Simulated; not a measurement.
**GaN: a frozen normal mode**

Aim: for GaN, freeze in mode 7 at growing amplitude.

Computed with an electronic-structure code (DFT PBE, scalar-relativistic, plane waves, PAW, unless a step's input says otherwise).

3 further runs of the same task are left out: 3 that didn't finish.

**1. The structure to begin with**

Symmetry: F-43m, No. 216, cubic system. Conventional cell: a = 4.507 Å, b = 4.507 Å, c = 4.507 Å, α = 90.00°, β = 90.00°, γ = 90.00°. Around Ga (site symmetry -43m) lie 4 N at 1.95 Å. N (site symmetry -43m) is surrounded by 4 Ga at 1.95 Å.

Coordinates:

```cif
data_structure
_symmetry_space_group_name_H-M 'P 1'
_symmetry_Int_Tables_number 1
_cell_length_a 3.1869
_cell_length_b 3.1869
_cell_length_c 5.5199
_cell_angle_alpha 73.221
_cell_angle_beta 73.221
_cell_angle_gamma 60.000
_cell_volume 45.78
loop_
_atom_site_label
_atom_site_type_symbol
_atom_site_fract_x
_atom_site_fract_y
_atom_site_fract_z
_atom_site_occupancy
Ga1 Ga 0.50000 0.50000 0.50000 1
Ga2 Ga 0.00000 0.00000 0.00000 1
N1 N 0.37500 0.37500 0.87500 1
N2 N 0.87500 0.87500 0.37500 1
```

It goes back to an entry of the Materials Project.

The cell is taken as given, not relaxed at this level.

**2. Zero of energy**

The cell is repeated 2 times, 4 atoms in all. The reference gives a free energy of -8335.7965 eV, pressure 5.03 GPa, largest force 0.000 eV/Å and gap on the mesh 1.72 eV. It was computed beforehand with the settings of the runs below.

**3. Next: a frozen normal mode**

Mode 7 of the phonon run on this cell, counted from the lowest, is frozen in: each atom moves by x times its row below, so x is the largest displacement.

```
atom      ux      uy     uz
 Ga1  -0.142  -0.142  0.000
 Ga2  -0.142  -0.142  0.000
  N3   0.707   0.707  0.000
  N4   0.707   0.707  0.000
```

**4. x = -0.300 Å**

The input, input.yaml:

```yaml
crystal:
  lattice:
    - [0.0, -2.2535006075, -2.2535006075]
    - [-2.2535006075, 0.0, -2.2535006075]
    - [2.2535006075, 2.2535006075, -4.507001215]
  atoms:
    - { symbol: Ga, position: [0.4905444315, 0.4905444315, 0.5094555685] }
    - { symbol: Ga, position: [-0.0094555685, -0.0094555685, 0.0094555685] }
    - { symbol: "N", position: [0.4220672237, 0.4220672237, 0.8279327763] }
    - { symbol: "N", position: [0.9220672237, 0.9220672237, 0.3279327763] }
basis:
  ecutwfc: 420
kpoints:
  mp_grid: { grid: [12, 12, 10] }
hamiltonian:
  xc: pbe
scf:
  occupations: { method: gaussian, width: 0.05 }
output:
  forces: true
  stress: true
  eigenvalues: true
```

Started as:

```
$ dft run input.yaml --threads 2 --pin off --max-ram 5120MiB --backend cpu --events-out ev --progress --plain --runs-dir out
```

Standard output, cut to the lines that bear on the results:

```text
Warning: RAYON_NUM_THREADS=2 ignored (pool sized by the plan → 2); use --threads N
[...]
Pseudopotentials: kind: paw
Pseudopotential: Ga, paw, valence charge 13, recommended cutoff 420 eV (normal), Ga.paw
Pseudopotential: N, paw, valence charge 5, recommended cutoff 420 eV (normal), N.paw
Functional definition: PBE
[...]
Crystal: 4 atoms, lattice volume = 45.775 Å³
Basis set: ecut = 420 eV, 893 PW (Γ), exchange–correlation on 48×48×80 points (8 copies of the dense FFT grid, shifted against one another)
Bands: 22, of which v1, the nominal top of the filled ones, is band 18 counted from 1 (17 counted from 0)
Symmetry: 4 space group operations
Space group: Cm (ITA 8), of the structure as read, at distance tolerance 3.6e-5 Å
k-points: 398 of 1440 (time reversal used)
[...]
SCF iter   1: F=—  HF=-8334.004330 eV  |F-HF|=—  |Δ(HF+E_count)|=         —  Δρ=1.53e-3  dr2=4.81e-4  ethr=1.77e-3  ⟨swp⟩=5.4  Hψ=36477  notcnv=0
[...]
SCF iter   6: F=-8334.005606 eV  HF=-8334.005606 eV  |F-HF|=5.01e-9  |Δ(HF+E_count)|=   9.43e-8  Δρ=3.41e-6  dr2=2.14e-9  ethr=2.31e-10  ⟨swp⟩=2.1  Hψ=33427  notcnv=0
[...]
SCF converged after 6 iterations
Free energy (F): -8334.005606 eV
[...]
E sigma→0 (E₀):  -8334.005606 eV
Fermi energy:    10.676445 eV
[...]
--- Forces (eV/Å), atoms counted from 1 ---
  atom   1  Ga    -3.85574486    -3.85574486     3.86427807
  atom   2  Ga    -3.85574486    -3.85574486     3.86427807
  atom   3  N      3.85573651     3.85573651    -3.86427809
  atom   4  N      3.85573651     3.85573651    -3.86427809
[...]
--- Stress (GPa, compression-positive) ---
       14.787211      16.153426     -20.669617
       16.153426      14.787211     -20.669617
      -20.669618     -20.669618      27.891738
  P = ⅓ Tr σ = 19.1554 GPa (191.554 kbar)
--- Band table (eV; the first three rows and the last of 398) ---
  k-point 0: bands = ["-6.7635", "-5.7072", "-4.0755", "-4.0418", "-3.9397", "-3.8869", "-3.7935", "-3.7704", "-3.7545", "-3.7295", "-3.6608", "-2.2503", "1.7967", "8.1558", "8.7818", "9.1731", "9.8045", "9.9555", "11.3973", "14.7391", "18.1511", "19.7573"]
[...]
```

Run time: 7.6 s. Hardware: 2 threads of Intel Xeon 6975P-C (Granite Rapids), shared host; peak memory 0.7 GiB.

**5. Point x = 0.225 Å**

The input, input.yaml:

```yaml
crystal:
  lattice:
    - [0.0, -2.2535006075, -2.2535006075]
    - [-2.2535006075, 0.0, -2.2535006075]
    - [2.2535006075, 2.2535006075, -4.507001215]
  atoms:
    - { symbol: Ga, position: [0.5070916764, 0.5070916764, 0.4929083236] }
    - { symbol: Ga, position: [0.0070916764, 0.0070916764, -0.0070916764] }
    - { symbol: "N", position: [0.3396995822, 0.3396995822, 0.9103004178] }
    - { symbol: "N", position: [0.8396995822, 0.8396995822, 0.4103004178] }
basis:
  ecutwfc: 420
kpoints:
  mp_grid: { grid: [12, 12, 10] }
hamiltonian:
  xc: pbe
scf:
  occupations: { method: gaussian, width: 0.05 }
output:
  forces: true
  stress: true
  eigenvalues: true
```

Started as:

```
$ dft run input.yaml --threads 2 --pin off --max-ram 5120MiB --backend cpu --events-out ev --progress --plain --runs-dir out
```

Standard output, cut to the lines that bear on the results:

```text
[...]
SCF converged after 6 iterations
Free energy (F): -8334.832356 eV
[...]
E sigma→0 (E₀):  -8334.832356 eV
Fermi energy:    10.672053 eV
[...]
--- Forces (eV/Å), atoms counted from 1 ---
  atom   1  Ga     2.67034210     2.67034210     2.09803742
  atom   2  Ga     2.67034210     2.67034210     2.09803742
  atom   3  N     -2.67033911    -2.67033911    -2.09803939
  atom   4  N     -2.67033911    -2.67033911    -2.09803939
[...]
--- Stress (GPa, compression-positive) ---
       10.609462       9.409063      13.804004
        9.409063      10.609462      13.804004
       13.804004      13.804004      16.952515
  P = ⅓ Tr σ = 12.7238 GPa (127.238 kbar)
--- Band table (eV; the first three rows and the last of 398) ---
  k-point 0: bands = ["-6.5512", "-5.7904", "-3.9926", "-3.9607", "-3.9486", "-3.9164", "-3.7936", "-3.6661", "-3.6508", "-3.6185", "-3.6180", "-2.2652", "3.2738", "8.2322", "9.0050", "9.1408", "9.7437", "9.9581", "11.3860", "13.9465", "18.1652", "18.9289"]
[...]
```

Wall time 7.8 s (2 threads of Intel Xeon 6975P-C (Granite Rapids), shared host); peak memory 0.7 GiB.

**6. x = -0.150 Å**

The input, input.yaml:

```yaml
crystal:
  lattice:
    - [0.0, -2.2535006075, -2.2535006075]
    - [-2.2535006075, 0.0, -2.2535006075]
    - [2.2535006075, 2.2535006075, -4.507001215]
  atoms:
    - { symbol: Ga, position: [0.4952722158, 0.4952722158, 0.5047277842] }
    - { symbol: Ga, position: [-0.0047277842, -0.0047277842, 0.0047277842] }
    - { symbol: "N", position: [0.3985336118, 0.3985336118, 0.8514663882] }
    - { symbol: "N", position: [0.8985336118, 0.8985336118, 0.3514663882] }
basis:
  ecutwfc: 420
kpoints:
  mp_grid: { grid: [12, 12, 10] }
hamiltonian:
  xc: pbe
scf:
  occupations: { method: gaussian, width: 0.05 }
output:
  forces: true
  stress: true
  eigenvalues: true
```

Started as:

```
$ dft run input.yaml --threads 2 --pin off --max-ram 5120MiB --backend cpu --events-out ev --progress --plain --runs-dir out
```

Standard output, cut to the lines that bear on the results:

```text
Warning: RAYON_NUM_THREADS=2 ignored (pool sized by the plan → 2); use --threads N
[...]
[... 4 set-up lines as earlier in the session ...]
[...]
Crystal: 4 atoms, lattice volume = 45.775 Å³
Basis set: ecut = 420 eV, 893 PW (Γ), exchange–correlation on 48×48×80 points (8 copies of the dense FFT grid, shifted against one another)
Bands: 22, of which v1, the nominal top of the filled ones, is band 18 counted from 1 (17 counted from 0)
[... 2 set-up lines as earlier in the session ...]
k-points: 398 of 1440 (time reversal used)
[...]
SCF iter   1: F=—  HF=-8335.381034 eV  |F-HF|=—  |Δ(HF+E_count)|=         —  Δρ=8.46e-4  dr2=1.13e-4  ethr=1.77e-3  ⟨swp⟩=5.2  Hψ=35215  notcnv=0
[...]
SCF iter   6: F=-8335.381998 eV  HF=-8335.381998 eV  |F-HF|=3.73e-10  |Δ(HF+E_count)|=   2.01e-8  Δρ=1.95e-6  dr2=6.98e-10  ethr=8.15e-11  ⟨swp⟩=1.8  Hψ=29056  notcnv=0
[...]
SCF converged after 6 iterations
Free energy (F): -8335.381998 eV
[...]
E sigma→0 (E₀):  -8335.381998 eV
Fermi energy:    10.641889 eV
[...]
--- Forces (eV/Å), atoms counted from 1 ---
  atom   1  Ga    -1.67148783    -1.67148783     0.90902337
  atom   2  Ga    -1.67148783    -1.67148783     0.90902337
  atom   3  N      1.67148625     1.67148625    -0.90902509
  atom   4  N      1.67148625     1.67148625    -0.90902509
[...]
--- Stress (GPa, compression-positive) ---
        7.535702       4.285461      -8.386056
        4.285461       7.535702      -8.386056
       -8.386056      -8.386056      10.030640
  P = ⅓ Tr σ = 8.3673 GPa (83.673 kbar)
--- Band table (eV; the first three rows and the last of 398) ---
[... band rows left out ...]
[...]
```

It took 7.4 s on 2 threads of Intel Xeon 6975P-C (Granite Rapids), shared host; peak memory 0.7 GiB.

**7. x = 0.075 Å**

The input, input.yaml:

```yaml
crystal:
  lattice:
    - [0.0, -2.2535006075, -2.2535006075]
    - [-2.2535006075, 0.0, -2.2535006075]
    - [2.2535006075, 2.2535006075, -4.507001215]
  atoms:
    - { symbol: Ga, position: [0.5023638921, 0.5023638921, 0.4976361079] }
    - { symbol: Ga, position: [0.0023638921, 0.0023638921, -0.0023638921] }
    - { symbol: "N", position: [0.3632331941, 0.3632331941, 0.8867668059] }
    - { symbol: "N", position: [0.8632331941, 0.8632331941, 0.3867668059] }
basis:
  ecutwfc: 420
kpoints:
  mp_grid: { grid: [12, 12, 10] }
hamiltonian:
  xc: pbe
scf:
  occupations: { method: gaussian, width: 0.05 }
output:
  forces: true
  stress: true
  eigenvalues: true
```

Started as:

```
$ dft run input.yaml --threads 2 --pin off --max-ram 5120MiB --backend cpu --events-out ev --progress --plain --runs-dir out
```

Standard output, cut to the lines that bear on the results:

```text
Warning: RAYON_NUM_THREADS=2 ignored (pool sized by the plan → 2); use --threads N
[...]
[... 4 set-up lines as earlier in the session ...]
[...]
Crystal: 4 atoms, lattice volume = 45.775 Å³
Basis set: ecut = 420 eV, 893 PW (Γ), exchange–correlation on 48×48×80 points (8 copies of the dense FFT grid, shifted against one another)
Bands: 22, of which v1, the nominal top of the filled ones, is band 18 counted from 1 (17 counted from 0)
[... 2 set-up lines as earlier in the session ...]
k-points: 398 of 1440 (time reversal used)
[...]
SCF iter   1: F=—  HF=-8335.694221 eV  |F-HF|=—  |Δ(HF+E_count)|=         —  Δρ=6.83e-4  dr2=7.12e-5  ethr=1.77e-3  ⟨swp⟩=5.2  Hψ=34890  notcnv=0
[...]
SCF iter   6: F=-8335.695008 eV  HF=-8335.695008 eV  |F-HF|=2.00e-11  |Δ(HF+E_count)|=   1.03e-8  Δρ=1.56e-6  dr2=5.18e-10  ethr=5.52e-11  ⟨swp⟩=1.9  Hψ=28082  notcnv=0
[...]
SCF converged after 6 iterations
Free energy (F): -8335.695008 eV
[...]
E sigma→0 (E₀):  -8335.695008 eV
Fermi energy:    10.586349 eV
[...]
--- Forces (eV/Å), atoms counted from 1 ---
  atom   1  Ga     0.80239720     0.80239720     0.22380566
  atom   2  Ga     0.80239720     0.80239720     0.22380566
  atom   3  N     -0.80239840    -0.80239840    -0.22380638
  atom   4  N     -0.80239840    -0.80239840    -0.22380638
[...]
--- Stress (GPa, compression-positive) ---
        5.661895       1.087089       3.947508
        1.087089       5.661895       3.947508
        3.947508       3.947508       6.236854
  P = ⅓ Tr σ = 5.8535 GPa (58.535 kbar)
--- Band table (eV; the first three rows and the last of 398) ---
[... band rows left out ...]
[...]
```

Wall time 7.8 s (2 threads of Intel Xeon 6975P-C (Granite Rapids), shared host); peak memory 0.68 GiB.

**8. Changed: occupations.method tetrahedron, width left out**

input.yaml, as its differences from that of step 7:

```diff
@@ -17,6 +17,6 @@
 scf:
-  occupations: { method: gaussian, width: 0.05 }
+  occupations: { method: tetrahedron }
 output:
   forces: true
+  eigenvalues: true
   stress: true
-  eigenvalues: true
```

Started as:

```
$ dft run input.yaml --threads 2 --pin off --max-ram 5120MiB --backend cpu --events-out ev --progress --plain --runs-dir out
```

Standard output, cut to the lines that bear on the results:

```text
Warning: output.forces, output.stress, relax.cell or npt_langevin: where a Kohn–Sham band that disperses or a degenerate level is filled in part under the method tetrahedron, the forces or the stress that this run publishes need not agree with its energy (scf.occupations.method in the [...]
Warning: RAYON_NUM_THREADS=2 ignored (pool sized by the plan → 2); use --threads N
[...]
[... 4 set-up lines as earlier in the session ...]
[...]
Crystal: 4 atoms, lattice volume = 45.775 Å³
Basis set: ecut = 420 eV, 893 PW (Γ), exchange–correlation on 48×48×80 points (8 copies of the dense FFT grid, shifted against one another)
Bands: 22, of which v1, the nominal top of the filled ones, is band 18 counted from 1 (17 counted from 0)
[... 2 set-up lines as earlier in the session ...]
[...]
SCF iter   6: F=-8335.695008 eV  HF=-8335.695008 eV  |F-HF|=4.12e-9  |Δ(HF+E_count)|=   1.54e-8  Δρ=6.47e-6  dr2=9.27e-9  ethr=2.78e-10  ⟨swp⟩=4.0  Hψ=31147  notcnv=0
[...]
SCF converged after 6 iterations
Stability not checked: this state was not tested for a lower state beside it, because cold or Methfessel-Paxton smearing, or corrected tetrahedra, fill the levels in a way that the test cannot read (fill_not_monotonic; see scf.lower_state_search)
Free energy (F): -8335.695008 eV
[...]
E sigma→0 (E₀):  -8335.695008 eV
Fermi energy:    9.803691 eV
[...]
--- Forces (eV/Å), atoms counted from 1 ---
  atom   1  Ga     0.80238890     0.80238890     0.22380214
  atom   2  Ga     0.80238890     0.80238890     0.22380214
  atom   3  N     -0.80238984    -0.80238984    -0.22380326
  atom   4  N     -0.80238984    -0.80238984    -0.22380326
[...]
--- Stress (GPa, compression-positive) ---
        5.661706       1.087079       3.947460
        1.087079       5.661706       3.947460
        3.947460       3.947460       6.236659
  P = ⅓ Tr σ = 5.8534 GPa (58.534 kbar)
--- Band table (eV; the first three rows and the last of 398) ---
[... band rows left out ...]
[...]
```

It took 8.5 s on 2 threads of Intel Xeon 6975P-C (Granite Rapids), shared host; peak memory 0.69 GiB.

| run | ending | energy change | pressure (GPa) | gap (eV) | force (eV/Å) | cycles | time |
| --- | --- | --- | --- | --- | --- | --- | --- |
| step 7 | converged | 0 | 5.9 | 1.57 | 1.16 | 6 | 7.8 s |
| variant | converged | 0.0 meV/atom (σ→0) | 5.9 | 1.57 | 1.16 | 6 | 8.5 s |

The changed input (smearing) leaves the energy the same to the digits printed.

**9. x = 0.263 Å**

The input, input.yaml:

```yaml
crystal:
  lattice:
    - [0.0, -2.2535006075, -2.2535006075]
    - [-2.2535006075, 0.0, -2.2535006075]
    - [2.2535006075, 2.2535006075, -4.507001215]
  atoms:
    - { symbol: Ga, position: [0.5082736224, 0.5082736224, 0.4917263776] }
    - { symbol: Ga, position: [0.0082736224, 0.0082736224, -0.0082736224] }
    - { symbol: "N", position: [0.3338161793, 0.3338161793, 0.9161838207] }
    - { symbol: "N", position: [0.8338161793, 0.8338161793, 0.4161838207] }
basis:
  ecutwfc: 420
kpoints:
  mp_grid: { grid: [12, 12, 10] }
hamiltonian:
  xc: pbe
scf:
  occupations: { method: gaussian, width: 0.05 }
output:
  forces: true
  stress: true
  eigenvalues: true
```

Started as:

```
$ dft run input.yaml --threads 2 --pin off --max-ram 5120MiB --backend cpu --events-out ev --progress --plain --runs-dir out
```

Standard output, cut to the lines that bear on the results:

```text
[...]
SCF converged after 6 iterations
Free energy (F): -8334.456699 eV
[...]
E sigma→0 (E₀):  -8334.456699 eV
Fermi energy:    10.677416 eV
[...]
--- Forces (eV/Å), atoms counted from 1 ---
  atom   1  Ga     3.23648617     3.23648617     2.90310620
  atom   2  Ga     3.23648617     3.23648617     2.90310620
  atom   3  N     -3.23648143    -3.23648143    -2.90310768
  atom   4  N     -3.23648143    -3.23648143    -2.90310768
[...]
--- Stress (GPa, compression-positive) ---
       12.569169      12.602425      17.027655
       12.602425      12.569169      17.027655
       17.027656      17.027656      21.850805
  P = ⅓ Tr σ = 15.6630 GPa (156.630 kbar)
--- Band table (eV; the first three rows and the last of 398) ---
  k-point 0: bands = ["-6.6496", "-5.9171", "-4.0322", "-4.0142", "-3.9911", "-3.9691", "-3.7926", "-3.7156", "-3.6987", "-3.6665", "-3.6629", "-2.2561", "3.3612", "8.1602", "8.8914", "9.2160", "9.7732", "9.9631", "11.3918", "13.8922", "18.1176", "18.7691"]
[...]
```

It took 7.8 s on 2 threads of Intel Xeon 6975P-C (Granite Rapids), shared host; peak memory 0.7 GiB.

**10. Point x = 0.188 Å**

The input, input.yaml:

```yaml
crystal:
  lattice:
    - [0.0, -2.2535006075, -2.2535006075]
    - [-2.2535006075, 0.0, -2.2535006075]
    - [2.2535006075, 2.2535006075, -4.507001215]
  atoms:
    - { symbol: Ga, position: [0.5059097303, 0.5059097303, 0.4940902697] }
    - { symbol: Ga, position: [0.0059097303, 0.0059097303, -0.0059097303] }
    - { symbol: "N", position: [0.3455829852, 0.3455829852, 0.9044170148] }
    - { symbol: "N", position: [0.8455829852, 0.8455829852, 0.4044170148] }
basis:
  ecutwfc: 420
kpoints:
  mp_grid: { grid: [12, 12, 10] }
hamiltonian:
  xc: pbe
scf:
  occupations: { method: gaussian, width: 0.05 }
output:
  forces: true
  stress: true
  eigenvalues: true
```

Started as:

```
$ dft run input.yaml --threads 2 --pin off --max-ram 5120MiB --backend cpu --events-out ev --progress --plain --runs-dir out
```

Standard output, cut to the lines that bear on the results:

```text
[...]
SCF converged after 6 iterations
Free energy (F): -8335.138949 eV
[...]
E sigma→0 (E₀):  -8335.138949 eV
Fermi energy:    10.660208 eV
[...]
--- Forces (eV/Å), atoms counted from 1 ---
  atom   1  Ga     2.15096766     2.15096766     1.43672186
  atom   2  Ga     2.15096766     2.15096766     1.43672186
  atom   3  N     -2.15096458    -2.15096458    -1.43672328
  atom   4  N     -2.15096458    -2.15096458    -1.43672328
[...]
--- Stress (GPa, compression-positive) ---
        8.927268       6.622760      10.943097
        6.622760       8.927268      10.943097
       10.943098      10.943098      13.053303
  P = ⅓ Tr σ = 10.3026 GPa (103.026 kbar)
--- Band table (eV; the first three rows and the last of 398) ---
  k-point 0: bands = ["-6.4682", "-5.6820", "-3.9569", "-3.9137", "-3.9103", "-3.8714", "-3.7961", "-3.6229", "-3.6106", "-3.5792", "-3.5768", "-2.2714", "3.1785", "8.3068", "9.0642", "9.1204", "9.7169", "9.9399", "11.3806", "14.0018", "18.2102", "19.0963"]
[...]
```

Wall time 7.8 s (2 threads of Intel Xeon 6975P-C (Granite Rapids), shared host); peak memory 0.69 GiB.

**11. At x = 0.113 Å**

The input, input.yaml:

```yaml
crystal:
  lattice:
    - [0.0, -2.2535006075, -2.2535006075]
    - [-2.2535006075, 0.0, -2.2535006075]
    - [2.2535006075, 2.2535006075, -4.507001215]
  atoms:
    - { symbol: Ga, position: [0.5035458382, 0.5035458382, 0.4964541618] }
    - { symbol: Ga, position: [0.0035458382, 0.0035458382, -0.0035458382] }
    - { symbol: "N", position: [0.3573497911, 0.3573497911, 0.8926502089] }
    - { symbol: "N", position: [0.8573497911, 0.8573497911, 0.3926502089] }
basis:
  ecutwfc: 420
kpoints:
  mp_grid: { grid: [12, 12, 10] }
hamiltonian:
  xc: pbe
scf:
  occupations: { method: gaussian, width: 0.05 }
output:
  forces: true
  stress: true
  eigenvalues: true
```

Started as:

```
$ dft run input.yaml --threads 2 --pin off --max-ram 5120MiB --backend cpu --events-out ev --progress --plain --runs-dir out
```

Standard output, cut to the lines that bear on the results:

```text
Warning: RAYON_NUM_THREADS=2 ignored (pool sized by the plan → 2); use --threads N
[...]
[... 4 set-up lines as earlier in the session ...]
[...]
Crystal: 4 atoms, lattice volume = 45.775 Å³
Basis set: ecut = 420 eV, 893 PW (Γ), exchange–correlation on 48×48×80 points (8 copies of the dense FFT grid, shifted against one another)
Bands: 22, of which v1, the nominal top of the filled ones, is band 18 counted from 1 (17 counted from 0)
[... 2 set-up lines as earlier in the session ...]
k-points: 398 of 1440 (time reversal used)
[...]
SCF iter   1: F=—  HF=-8335.565257 eV  |F-HF|=—  |Δ(HF+E_count)|=         —  Δρ=7.49e-4  dr2=8.54e-5  ethr=1.77e-3  ⟨swp⟩=5.2  Hψ=35037  notcnv=0
[...]
SCF iter   6: F=-8335.566139 eV  HF=-8335.566139 eV  |F-HF|=1.31e-10  |Δ(HF+E_count)|=   1.26e-8  Δρ=1.76e-6  dr2=6.01e-10  ethr=6.36e-11  ⟨swp⟩=1.5  Hψ=28437  notcnv=0
[...]
SCF converged after 6 iterations
Free energy (F): -8335.566139 eV
[...]
E sigma→0 (E₀):  -8335.566139 eV
Fermi energy:    10.617166 eV
[...]
--- Forces (eV/Å), atoms counted from 1 ---
  atom   1  Ga     1.22454106     1.22454106     0.50677391
  atom   2  Ga     1.22454106     1.22454106     0.50677391
  atom   3  N     -1.22454082    -1.22454082    -0.50677504
  atom   4  N     -1.22454082    -1.22454082    -0.50677504
[...]
--- Stress (GPa, compression-positive) ---
        6.445453       2.431183       6.074983
        2.431183       6.445453       6.074983
        6.074983       6.074983       7.784976
  P = ⅓ Tr σ = 6.8920 GPa (68.920 kbar)
--- Band table (eV; the first three rows and the last of 398) ---
[... band rows left out ...]
[...]
```

Wall time 7.9 s (2 threads of Intel Xeon 6975P-C (Granite Rapids), shared host); peak memory 0.7 GiB.

[end of part 1 of 2]
